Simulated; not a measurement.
# Ge2Bi2S: further runs on a relaxed guess

Aim: for this structure of Ge2Bi2S, compute bands, density of states and charges.

Program: an electronic-structure code. Level of theory: DFT PBE, scalar-relativistic, plane waves, PAW. These are calculated values, not measurements.

1 further run of the same task is left out (set aside as unsound or not needed).

## (1) The starting structure

It takes space group I4/mmm (No. 139, tetragonal). Conventional cell: a = 3.860 Å, b = 3.860 Å, c = 16.420 Å, α = 90.00°, β = 90.00°, γ = 90.00°. Ge (site symmetry -4m2) has 4 Ge at 2.73 Å and 4 Bi at 3.13 Å as nearest neighbours. Around Bi (site symmetry 4mm) lie 4 Ge at 3.13 Å and 4 S at 3.18 Å and 1 Bi at 3.28 Å. S (site symmetry 4/mmm) has 8 Bi at 3.18 Å as nearest neighbours.

Structure file:

```xyz
5
Lattice="-1.9298 1.9298 8.2098 1.9298 -1.9298 8.2098 1.9298 1.9298 -8.2098" Properties=species:S:1:pos:R:3 pbc="T T T"
Ge    0.0000    1.9298    4.1049
Ge    1.9298    0.0000    4.1049
Bi    0.0000    0.0000    6.5699
Bi    0.0000    0.0000    9.8496
S     0.0000    0.0000    0.0000
```

The cell was relaxed beforehand at this level, from a database cell with other species swapped in; it is a trial structure. At a tolerance of 0.05 Å it has space group I4/mmm (No. 139); it has 24.46 Å³/atom, an uncorrected energy of +0.17 eV/atom over the elements.

## (2) Static run: bands, density of states and charges

Contents of input.yaml:

```yaml
crystal:
  lattice:
    - [-1.9297502046, 1.9297502046, 8.2097671791]
    - [1.9297502046, -1.9297502046, 8.2097671791]
    - [1.9297502046, 1.9297502046, -8.2097671791]
  atoms:
    - { symbol: Ge, position: [0.75, 0.25, 0.5] }
    - { symbol: Ge, position: [0.25, 0.75, 0.5] }
    - { symbol: Bi, position: [0.4001278317, 0.4001278317, 0.0] }
    - { symbol: Bi, position: [0.5998721683, 0.5998721683, 0.0] }
    - { symbol: S, position: [0.0, 0.0, 0.0] }
basis:
  ecutwfc: 420
kpoints:
  mp_grid: { grid: [14, 14, 14] }
  band_path:
    path:
      - [[0.0, 0.0, 0.0], [0.0, 0.0, 0.5], [0.25, 0.25, 0.25], [0.0, 0.5, 0.0], [0.0, 0.0, 0.0], [0.5, 0.5, -0.5], [0.26381276, 0.73618724, -0.26381276]]
      - [[-0.26381276, 0.26381276, 0.26381276], [0.0, 0.0, 0.0]]
      - [[0.0, 0.0, 0.5], [-0.02762552, 0.02762552, 0.5]]
      - [[0.5, 0.5, -0.02762552], [0.5, 0.5, -0.5]]
    npoints: 14
hamiltonian:
  xc: pbe
scf:
  occupations: { method: gaussian, width: 0.1 }
  n_extra_bands: 12
output:
  forces: true
  stress: true
  eigenvalues: true
  populations: true
  dos: { projected: true, de: 0.02, nscf_kmesh: { grid: [17, 17, 17] } }
  bader: true
  write_density: true
  write_potential: true
  elf: true
  volumetric_format: npy
```

Launch:

```
$ dft run input.yaml --threads 1 --pin off --max-ram 2560MiB --backend cpu --events-out ev --progress --plain --runs-dir out
```

Standard output:

```text
Warning: RAYON_NUM_THREADS=1 ignored (pool sized by the plan → 1); use --threads N
basis.fft_grid_basis auto: the FFT boxes are laid along the combinations [[1, -1, 0], [0, 1, 0], [1, 0, 1]] of the cell's own vectors, 5.458, 8.651 and 3.860 Å long. The dense box has 40×60×27 points. Along the cell's own vectors, as sized, it would have 60×60×60, 3.33 times as many. Of the 16 symmetry operations that the crystal satisfies within crystal.symmetry.tolerance (time reversal apart; of a slab, those that keep its plane) the dense box along the cell's own vectors carries 16, and the one as laid loses 14 of those. basis.fft_grid_basis: typed keeps the cell's own vectors: state it where this run's energies or levels are differenced outside the engine with another run's, or held beside a run that keeps those vectors. Those combinations have planes normal to reciprocal vector 3, as the cell's own vectors have. Each planar average written beside output.write_density, output.write_potential has a row for each plane of the box: 27. The volumetric files lie along those combinations, not along the cell's own vectors: a cube or XSF file states them, and fields.json those of NumPy files.
scf.n_extra_bands = 12 over 32 filled bands (N_el = 64.0): the run solves 44 bands
Engine: dft, x86_64-unknown-linux-gnu
Pseudopotentials: kind: paw
Pseudopotential: Ge, paw, valence charge 14, recommended cutoff 420 eV (normal), Ge.paw
Pseudopotential: Bi, paw, valence charge 15, recommended cutoff 420 eV (normal), Bi.paw
Pseudopotential: S, paw, valence charge 6, recommended cutoff 420 eV (normal), S.paw
Functional definition: PBE
  parameter kappa = 0.804
  parameter beta = 0.06672455060314922
  exchange = pbe_x(kappa = kappa, mu = beta*pi^2/3)
  correlation = pbe_c(beta = beta)
Crystal: 5 atoms, lattice volume = 122.291 Å³
Basis set: ecut = 420 eV, 2431 PW (Γ), FFT grids on a1−a2, a2, a1+a3, exchange–correlation on 80×120×54 points (8 copies of the dense FFT grid, shifted against one another)
Bands: 44, of which v1, the nominal top of the filled ones, is band 32 counted from 1 (31 counted from 0)
Symmetry: 16 space group operations
Space group: I4/mmm (ITA 139), of the structure as read, at distance tolerance 5.0e-5 Å
k-points: 244 of 2744
Non-local potential: Ge, projectors of the file, l = 0: 2, l = 1: 2, l = 2: 3, l = 3: 1
Non-local potential: Bi, projectors of the file, l = 0: 2, l = 1: 2, l = 2: 2, l = 3: 2
Non-local potential: S, projectors of the file, l = 0: 2, l = 1: 2, l = 2: 2
PAW form: soft (Blöchl's): semilocal exchange-correlation on the pseudo side does not see the compensation charge
PAW one-centre angular grid: Ge, 590 points (default); XC on 64 Gauss nodes
PAW one-centre angular grid: Bi, 590 points (default); XC on 64 Gauss nodes
PAW one-centre angular grid: S, 110 points (default); XC on 64 Gauss nodes
Initial density: superposition of atomic densities (neutral atoms: chi_scale 0, normalization atom), corrected by the library's trained network
Initial wavefunctions: pseudopotential atomic-orbital guess
Functional: x = pbe(κ = 0.804, μ = 0.2195149727645171), c = pbe(β = 0.06672455060314922)
SCF iter   1: F=—  HF=-34284.295787 eV  |F-HF|=—  |Δ(HF+E_count)|=         —  Δρ=1.90e-3  dr2=8.72e-3  ethr=1.77e-3  ⟨swp⟩=8.1  Hψ=47466  notcnv=0  defer=362
preconditioner: auto → Kerker (q_TF=auto, 2.449 Å⁻¹)  [metal: Δε(μ)=0.006 eV  Ē_g=21.633 eV  σ=0.100 eV  W_gap=0.03  n_scr=34 (ndim 8)  ℏωp=26.9 eV  f_vac=0.003  D(μ)=2.63/eV (n_scr^D=12)]
SCF iter   2: F=—  HF=-34284.293189 eV  |F-HF|=—  |Δ(HF+E_count)|=   2.60e-3  Δρ=1.09e-3  dr2=2.83e-3  ethr=1.36e-5  ⟨swp⟩=2.5  Hψ=18839  notcnv=0  defer=424
SCF iter   3: F=—  HF=-34284.293409 eV  |F-HF|=—  |Δ(HF+E_count)|=   2.20e-4  Δρ=4.01e-4  dr2=2.54e-4  ethr=4.43e-6  ⟨swp⟩=2.0  Hψ=17105  notcnv=0  defer=424
SCF iter   4: F=—  HF=-34284.293316 eV  |F-HF|=—  |Δ(HF+E_count)|=   9.34e-5  Δρ=1.57e-4  dr2=6.52e-5  ethr=3.96e-7  ⟨swp⟩=2.0  Hψ=16004  notcnv=0  defer=424
SCF iter   5: F=—  HF=-34284.293347 eV  |F-HF|=—  |Δ(HF+E_count)|=   3.10e-5  Δρ=7.14e-5  dr2=1.11e-5  ethr=1.02e-7  ⟨swp⟩=2.2  Hψ=12006  notcnv=0  defer=424
SCF iter   6: F=—  HF=-34284.293349 eV  |F-HF|=—  |Δ(HF+E_count)|=   1.55e-6  Δρ=2.47e-5  dr2=1.80e-6  ethr=1.73e-8  ⟨swp⟩=2.8  Hψ=15145  notcnv=0  defer=424
SCF iter   7: F=—  HF=-34284.293349 eV  |F-HF|=—  |Δ(HF+E_count)|=   6.07e-7  Δρ=9.76e-6  dr2=1.50e-7  ethr=2.82e-9  ⟨swp⟩=2.0  Hψ=12099  notcnv=0  defer=424
SCF iter   8: F=-34284.293349 eV  HF=-34284.293349 eV  |F-HF|=2.76e-9  |Δ(HF+E_count)|=   9.11e-8  Δρ=2.54e-6  dr2=1.47e-8  ethr=1.56e-10  ⟨swp⟩=14.9  Hψ=75843  notcnv=0
SCF 1 converged in 8 iterations: F = -34284.293349 eV  dr2 = 1.47e-8
NSCF: frozen V_eff on 130 k-points
NSCF: frozen V_eff on 405 k-points
SCF converged after 8 iterations
Free energy (F): -34284.293349 eV
Harris-Foulkes:  -34284.293349 eV  (|F-HF|=2.76e-9)
Internal energy: -34284.279915 eV  (E = F + TS)
E sigma→0 (E₀):  -34284.286632 eV
Entropy (-TS):   -0.013435 eV (-2.687 meV/atom)
Fermi energy:    10.393334 eV
--- Per-component energies (eV) ---
  E_band       = -434.239313
  E_kinetic    = 928.344582
  E_local      = -8272.779597  (includes V_loc(G=0)·N_el)
  E_nonlocal   = 1982.935353
  E_hartree    = 3312.496153
  E_xc         = -550.578455
  E_vxc        = -504.444772  (∫ρ·V_xc dr)
  E_paw        = -25960.628223  (= ΣΔE_a)
  E_vpaw       = -1193.291759  (= ΣTr[D̂ρ^β])
  E_aug_tail   = -0.000173  (compensation charges beyond the density's cutoff)
  E_ewald      = -5724.069554
  E_smearing   = -0.013435  (= −TS)
  E_closure    = 0.000000  (closes the sum)
  Σ components = -34284.293349   (vs F -34284.293349, Δ=0.00e0)
--- Forces (eV/Å), atoms counted from 1 ---
  atom   1  Ge     0.00000000     0.00000000     0.00000000
  atom   2  Ge    -0.00000000     0.00000000     0.00000000
  atom   3  Bi     0.00000000    -0.00000000     0.00045757
  atom   4  Bi     0.00000000    -0.00000000    -0.00045757
  atom   5  S      0.00000000     0.00000000     0.00000000
  max |Σ_I F_I| component: 3.47e-18 eV/Å
--- Stress (GPa, compression-positive) ---
        0.000329      -0.000000       0.000000
       -0.000000       0.000329       0.000000
        0.000000       0.000000      -0.000465
  P = ⅓ Tr σ = 0.0001 GPa (0.001 kbar)
--- Band table (eV; the first three rows and the last of 244) ---
  k-point 0: bands = ["-14.3973", "-14.3195", "-14.3101", "-14.2791", "-14.2791", "-14.2121", "-14.2121", "-14.1988", "-14.1724", "-14.0982", "-13.0293", "-12.9803", "-12.9734", "-12.9455", "-12.9455", "-12.9162", "-12.9121", "-12.9068", "-12.9068", "-12.8955", "-3.6974", "-1.6750", "-1.1875", "1.3187", "6.7856", "6.9547", "7.6507", "7.6507", "8.2150", "8.2150", "9.1563", "9.3006", "12.5878", "12.5878", "12.5911", "12.5911", "12.6558", "13.4021", "15.1359", "15.6707", "17.6132", "17.6132", "17.9159", "18.0774"]
  k-point 1: bands = ["-14.3906", "-14.3153", "-14.3069", "-14.2796", "-14.2755", "-14.2159", "-14.2117", "-14.2015", "-14.1754", "-14.1060", "-13.0278", "-12.9764", "-12.9697", "-12.9468", "-12.9465", "-12.9177", "-12.9135", "-12.9075", "-12.9074", "-12.8940", "-3.6129", "-1.6080", "-1.1227", "1.2425", "6.0038", "6.9958", "7.4676", "7.6416", "7.8489", "9.1176", "9.1801", "9.5250", "11.6897", "12.0226", "12.3064", "12.7467", "13.6712", "13.8441", "15.2790", "16.0666", "16.2841", "17.7078", "17.9779", "18.3939"]
  k-point 2: bands = ["-14.3742", "-14.3034", "-14.2955", "-14.2810", "-14.2653", "-14.2267", "-14.2110", "-14.2107", "-14.1838", "-14.1258", "-13.0238", "-12.9654", "-12.9591", "-12.9503", "-12.9494", "-12.9220", "-12.9174", "-12.9097", "-12.9094", "-12.8898", "-3.3644", "-1.4260", "-0.9363", "1.0736", "4.9601", "6.8058", "7.0076", "7.5991", "7.6499", "8.7171", "9.9463", "10.6154", "10.9065", "11.0094", "11.8408", "13.2339", "14.1465", "14.5160", "14.6378", "15.9170", "16.0390", "17.7096", "17.9779", "18.8739"]
  k-point 243: bands = ["-14.3973", "-14.3197", "-14.3101", "-14.2790", "-14.2790", "-14.2121", "-14.2121", "-14.1988", "-14.1724", "-14.0982", "-13.0259", "-12.9787", "-12.9750", "-12.9488", "-12.9488", "-12.9164", "-12.9119", "-12.9035", "-12.9035", "-12.8987", "-3.5303", "-2.5008", "-0.0191", "0.9054", "6.2095", "6.7850", "7.4198", "7.4198", "8.3953", "8.6604", "8.6604", "11.3993", "11.3993", "12.2894", "12.7739", "13.2821", "13.7207", "13.7207", "14.4406", "14.6591", "16.9537", "17.4826", "17.4826", "18.7321"]
--- Löwdin populations: 5 sites ---
  site symbol       q [e]
     0     Ge     14.1391
     1     Ge     14.1391
     2     Bi     14.5197
     3     Bi     14.5197
     4      S      6.4836
  spilling = 0.003106 (of n_electrons = 64.000000)
--- Bader charges: 5 sites ---
  site symbol  charge [e]  shift [e]
     0     Ge     -0.1614     0.0000
     1     Ge     -0.1614     0.0000
     2     Bi      0.5885     0.0000
     3     Bi      0.5885     0.0000
     4      S     -0.8542     0.0000
  estimated error of the sums over rays = 3.2e-4 e
```

Wall time 1.9 min (1 thread of Intel Xeon 6975P-C (Granite Rapids), shared host); peak memory 1.6 GiB.

Site by site:

```tsv
atom	Löwdin electrons	Bader charge (e)	Bader volume (Å³)
Ge1	14.14	-0.16	21.4
Ge2	14.14	-0.16	21.4
Bi3	14.52	+0.59	26.9
Bi4	14.52	+0.59	26.9
S5	6.48	-0.85	25.7
```

The Löwdin counts miss 0.20 of the 64 electrons, which the atomic orbitals do not span, so they are no charges.

From bands.tsv, the levels nearest the Fermi level at the path's corners, in eV from the Fermi level:

| point | band 29 | band 30 | band 31 | band 32 | band 33 | band 34 | band 35 | band 36 |
| --- | --- | --- | --- | --- | --- | --- | --- | --- |
| Γ | -2.18 | -2.18 | -1.24 | -1.09 | 2.19 | 2.19 | 2.20 | 2.20 |
| X | -4.54 | -3.22 | -2.47 | -1.35 | -1.26 | -0.88 | 1.47 | 2.09 |
| P | -4.51 | -2.59 | -2.59 | -2.52 | -0.79 | 0.23 | 0.23 | 1.91 |
| N | -1.76 | -0.81 | 0.02 | 0.32 | 0.41 | 1.25 | 1.65 | 1.82 |
| Γ | -2.18 | -2.18 | -1.24 | -1.09 | 2.19 | 2.19 | 2.20 | 2.20 |
| M | -2.00 | -1.73 | -1.73 | 1.01 | 1.01 | 1.90 | 2.38 | 2.89 |
| S | -1.77 | -1.03 | -0.14 | 0.04 | 0.55 | 1.49 | 1.68 | 1.95 |
| S0 | -1.77 | -1.03 | -0.14 | 0.04 | 0.55 | 1.49 | 1.68 | 1.95 |
| Γ | -2.18 | -2.18 | -1.24 | -1.09 | 2.19 | 2.19 | 2.20 | 2.20 |
| X | -4.54 | -3.22 | -2.47 | -1.35 | -1.26 | -0.88 | 1.47 | 2.09 |
| R | -4.46 | -3.20 | -2.56 | -1.60 | -1.14 | -0.61 | 1.48 | 2.10 |
| G | -4.46 | -3.20 | -2.56 | -1.60 | -1.14 | -0.61 | 1.48 | 2.10 |
| M | -2.00 | -1.73 | -1.73 | 1.01 | 1.01 | 1.90 | 2.38 | 2.89 |

Counts of states by energy window (eV from the Fermi level), total and by projection:

```
from  to  total  Ge 4s  Ge 4p  Bi 6p  S 3p
  -8  -7   0.93   0.62   0.17   0.09  0.01
  -7  -6   0.38   0.23   0.10   0.03  0.00
  -6  -5   0.45   0.14   0.13   0.11  0.07
  -5  -4   2.73   0.15   0.60   1.06  0.82
  -4  -3   2.91   0.14   0.59   0.97  1.07
  -3  -2   3.17   0.11   0.94   0.81  1.15
  -2  -1   2.93   0.10   1.08   0.59  0.99
  -1   0   2.13   0.14   0.66   0.90  0.31
   0   1   2.76   0.21   0.58   1.38  0.42
   1   2   3.31   0.18   0.63   1.85  0.42
   2   3   2.68   0.10   0.76   1.39  0.26
   3   4   2.72   0.07   1.33   0.87  0.15
   4   5   2.00   0.06   0.81   0.56  0.07
   5   6   2.95   0.06   0.69   0.35  0.03
```

Below -8 eV lie 48 or so more states.

The maps below are laid out on this run's own conventional cell (a, b, c = 3.860, 3.860, 16.420 Å).

Density in a lattice plane of the grid's cell (edges 3.86 and 16.42 Å, at 0.000 of the third edge), which holds Ge and Bi and S.

Ten even steps from ' ' (-0.01 e/Å³) to '@' (56.47 e/Å³):
```
            
            
            
            
      @@    
            
            
..          
            
            
            
..          
            
            
      @@    
            
            
            
            
            
```
Columns run along the first of these edges and rows up along the second, over one cell in 6 and 20 even steps from the bottom left corner. Atoms in the plane (fractional): Ge at (0.50, 0.75), Ge at (0.50, 0.25), Bi at (0.00, 0.40), Bi at (0.00, 0.60), S at (0.00, 0.00).

ELF in the same plane.

Ten even steps from ' ' (0.02) to '@' (0.85):
```
@@@@--  --@@
::..........
    ::--::  
  ::======::
..==::  ::==
..--++==++--
====------==
==--==..==--
++==::  ::==
--::      ::
++==::  ::==
==--==..==--
====------==
..--++==++--
..==::  ::==
  ::======::
    ::--::  
::..........
@@@@--  --@@
  @@**  **@@
```
Columns run along the first of these edges and rows up along the second, over one cell in 6 and 20 even steps from the bottom left corner. Atoms in the plane (fractional): Ge at (0.50, 0.75), Ge at (0.50, 0.25), Bi at (0.00, 0.40), Bi at (0.00, 0.60), S at (0.00, 0.00).

Both are smooth fields of the valence electrons: close to the nuclei they are not physical.

Outside the cores ELF peaks at 0.86 in the shell around S, 0.8 Å from S; 0.55 on the Ge–Ge line, 1.4 Å from Ge; 0.51 beside Ge, off the lines to its neighbours, 1.2 Å from Ge.

## (3) Changed: mp_grid.grid [5, 5, 5]

Contents of input.yaml:

```yaml
crystal:
  lattice:
    - [-1.9297502046, 1.9297502046, 8.2097671791]
    - [1.9297502046, -1.9297502046, 8.2097671791]
    - [1.9297502046, 1.9297502046, -8.2097671791]
  atoms:
    - { symbol: Ge, position: [0.75, 0.25, 0.5] }
    - { symbol: Ge, position: [0.25, 0.75, 0.5] }
    - { symbol: Bi, position: [0.4001278317, 0.4001278317, 0.0] }
    - { symbol: Bi, position: [0.5998721683, 0.5998721683, 0.0] }
    - { symbol: S, position: [0.0, 0.0, 0.0] }
basis:
  ecutwfc: 420
kpoints:
  mp_grid: { grid: [5, 5, 5] }
hamiltonian:
  xc: pbe
scf:
  occupations: { method: gaussian, width: 0.1 }
output:
  forces: true
  eigenvalues: true
  stress: true
```

Launch:

```
$ dft run input.yaml --threads 1 --pin off --max-ram 2560MiB --backend cpu --events-out ev --progress --plain --runs-dir out
```

Standard output, cut to the lines that bear on the results:

```text
Warning: RAYON_NUM_THREADS=1 ignored (pool sized by the plan → 1); use --threads N
[...]
[... 5 set-up lines as earlier in the session ...]
[...]
Crystal: 5 atoms, lattice volume = 122.291 Å³
Basis set: ecut = 420 eV, 2431 PW (Γ), FFT grids on a1+a3, a2+a3, a3, exchange–correlation on 54×54×120 points (8 copies of the dense FFT grid, shifted against one another)
Bands: 39, of which v1, the nominal top of the filled ones, is band 32 counted from 1 (31 counted from 0)
[... 2 set-up lines as earlier in the session ...]
k-points: 18 of 125
[...]
SCF iter   1: F=—  HF=-34284.388577 eV  |F-HF|=—  |Δ(HF+E_count)|=         —  Δρ=2.45e-3  dr2=3.10e-2  ethr=1.77e-3  ⟨swp⟩=6.7  Hψ=2784  notcnv=0
[...]
SCF iter   7: F=-34284.383042 eV  HF=-34284.383042 eV  |F-HF|=3.22e-8  |Δ(HF+E_count)|=   2.19e-6  Δρ=6.80e-6  dr2=9.02e-8  ethr=1.56e-10  ⟨swp⟩=8.4  Hψ=3548  notcnv=0
[...]
SCF converged after 7 iterations
Free energy (F): -34284.383042 eV
[...]
E sigma→0 (E₀):  -34284.379136 eV
Entropy (-TS):   -0.007812 eV (-1.562 meV/atom)
Fermi energy:    10.365541 eV
[...]
--- Forces (eV/Å), atoms counted from 1 ---
  atom   1  Ge     0.00000000     0.00000000     0.00000000
  atom   2  Ge     0.00000000    -0.00000000     0.00000000
  atom   3  Bi     0.00000000    -0.00000000    -0.18504828
  atom   4  Bi     0.00000000     0.00000000     0.18504828
  atom   5  S      0.00000000     0.00000000     0.00000000
[...]
--- Stress (GPa, compression-positive) ---
        0.741615      -0.000000      -0.000000
       -0.000000       0.741615       0.000000
        0.000000       0.000000      -1.268631
  P = ⅓ Tr σ = 0.0715 GPa (0.715 kbar)
--- Band table (eV; the first three rows and the last of 18) ---
[...]
```

Wall time 2.4 s (1 thread of Intel Xeon 6975P-C (Granite Rapids), shared host); peak memory 0.45 GiB.

```tsv
run	ending	energy change	pressure (GPa)	gap (eV)	force (eV/Å)	cycles	time
step 2	converged	0	0.0	0.00	0.00	8	1.9 min
variant	converged	-17.9 meV/atom	0.1	0.00	0.19	7	2.4 s
```

Changing the k-point mesh moves the energy by -17.9 meV/atom, and the largest force goes from 0.00 to 0.19 eV/Å. The energy is not variational in the mesh, so the sign tells nothing. The variant is not converged in its settings.

## (4) Outcome

| quantity | value |
| --- | --- |
| gap | none (metal) |
| states at the Fermi level | 2.63 per eV per cell |
| Bader charges | Ge -0.16, Bi +0.59, S -0.85 e |

In words: It comes out metallic. Of the projected weight within 0.25 eV of the Fermi level, the largest part is Bi 6p (51 %) and Ge 4p (23 %). Charge transfer between the atoms is moderate (Bader charges up to 0.9 e). These runs have no spin-orbit coupling; with Bi it would split and shift bands.
